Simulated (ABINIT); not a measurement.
Crystal: BaNd.

```
Nd Ba
1.0
     3.96332    0.00000    0.00000
    -1.98166    3.43233    0.00000
     0.00000    0.00000    6.58392
Nd Ba
1 1
Direct
  0.66667 0.33333 0.00000
  0.00000 0.00000 0.50000
```

The cell comes from a database or a generator and needn't be the stable form of this composition.

Base run:

- Program: ABINIT 10.8.3 (patched build)
- Functional: PBE
- Potentials or basis: JTH PAW PBE v2.0
- Cutoff: 544 eV
- k mesh: 8 × 8 × 4
- Occupations: fermi-dirac, width 0.05 eV
- Spin: collinear spin, ferromagnetic start
- Starting moments: [3.0, 0.0] μB

Its results: band gap on the k mesh none (metal or under the smearing width); pressure 0.4 GPa; net moment 4.16 μB per cell; site moments Nd +3.55; Ba +0.01 μB.

**Question.** The run is repeated on the same cell with these changes: moments at the start from [3.0, 0.0] to [7.0, 0.0]. What comes out?

**Answer.** Band gap on the k mesh none (metal or under the smearing width); pressure 1.0 GPa; net moment 4.12 μB per cell; site moments Nd +3.54; Ba +0.01 μB.

Caveats: this set's barium file shifts pressures by 1.5 GPa and gaps by 0.1 eV against other sets; the magnetic or orbital state may not be the lowest; spin-orbit coupling is left out, which moves the levels of the heavy elements; without U or exact exchange the f levels are misplaced, which can close gaps and shift moments and volumes.

Run times: of two timed runs behind this (PBE single point; inputs of 2 atoms), the shorter took 5.4 min of wall time and the longer 10 min, on one thread of Arm Neoverse V2. Launch command: `abinit run.abi > log 2>&1`. The hosts were shared with other jobs.
